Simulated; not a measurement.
Program: an electronic-structure code.

Input file:

```yaml
accuracy: low
crystal:
  lattice:
    - [5.456886, 0.0, 0.0]
    - [-2.728443, 4.725802, 0.0]
    - [0.0, 0.0, 6.107502]
  atoms:
    - { symbol: Ta, position: [0.04271593, 0.05144328, -0.05447345] }
    - { symbol: Ta, position: [0.37189831, 0.69230243, 0.21728268] }
    - { symbol: Ta, position: [0.68541774, 0.32514336, 0.2479768] }
    - { symbol: "N", position: [0.40506487, 0.03169565, -0.05327305] }
    - { symbol: "N", position: [0.63993592, 0.63526095, -0.03277797] }
    - { symbol: "N", position: [0.00476686, 0.38836521, -0.01140418] }
    - { symbol: Ta, position: [0.00924931, 0.02530342, 0.436055] }
    - { symbol: Ta, position: [0.31613801, 0.70940866, 0.72405492] }
    - { symbol: Ta, position: [0.66665858, 0.37882774, 0.72543277] }
    - { symbol: "N", position: [0.38864246, 0.00285397, 0.47430018] }
    - { symbol: "N", position: [0.66651889, 0.64315084, 0.43678707] }
    - { symbol: "N", position: [0.05814634, 0.41241735, 0.47691786] }
basis:
  ecutwfc: 420.0
kpoints:
  mp_grid: { grid: [2, 2, 2] }
hamiltonian:
  xc: pbe
  pseudopotentials: { kind: paw, paw: { folder: soft_1 } }
scf:
  occupations: { method: fermi_dirac, width: 0.17 }
  lower_state_search: "off"
  max_iter: 5
md:
  timestep: 1
  n_steps: 25
  ensemble: nvt_nose_hoover
  temperature: 1400.0
  initial_velocities: maxwell_boltzmann
  seed: 467715
  nose_hoover: { tau: 10.0, chain_length: 1 }
```

Run as:

```bash
$ dft run input.yaml --threads 1 --pin off --max-ram 3072MiB --backend cpu --events-out ev --progress --plain --runs-dir out
```

**Question.** What happens when this is run?

**Answer.** The run did not converge.

```
[...]
Error: did not converge after 5 iterations: dr2 = 2.88e-3 (threshold 1.20e-8), under the density mixer `msr1`, which `scf.mixing.algorithm: auto` chose by the deck's other keys (type `scf.mixing.algorithm: msr1` to keep it); raise `scf.max_iter`, which need not help a stalled SCF, or adjust the mixing (`scf.mixing`) or, under a smearing, its width (`scf.occupations.width`, in either direction: another width is another result); this run sums exchange and correlation on more points than the dense …
```

Timing: a run of the PBE dynamics calculation behind this (12 atoms in its input) lasted 3.8 s of wall time on one thread of Arm Neoverse V1, with a peak memory of 0.4 GiB. The host was shared, and the program was a development build.
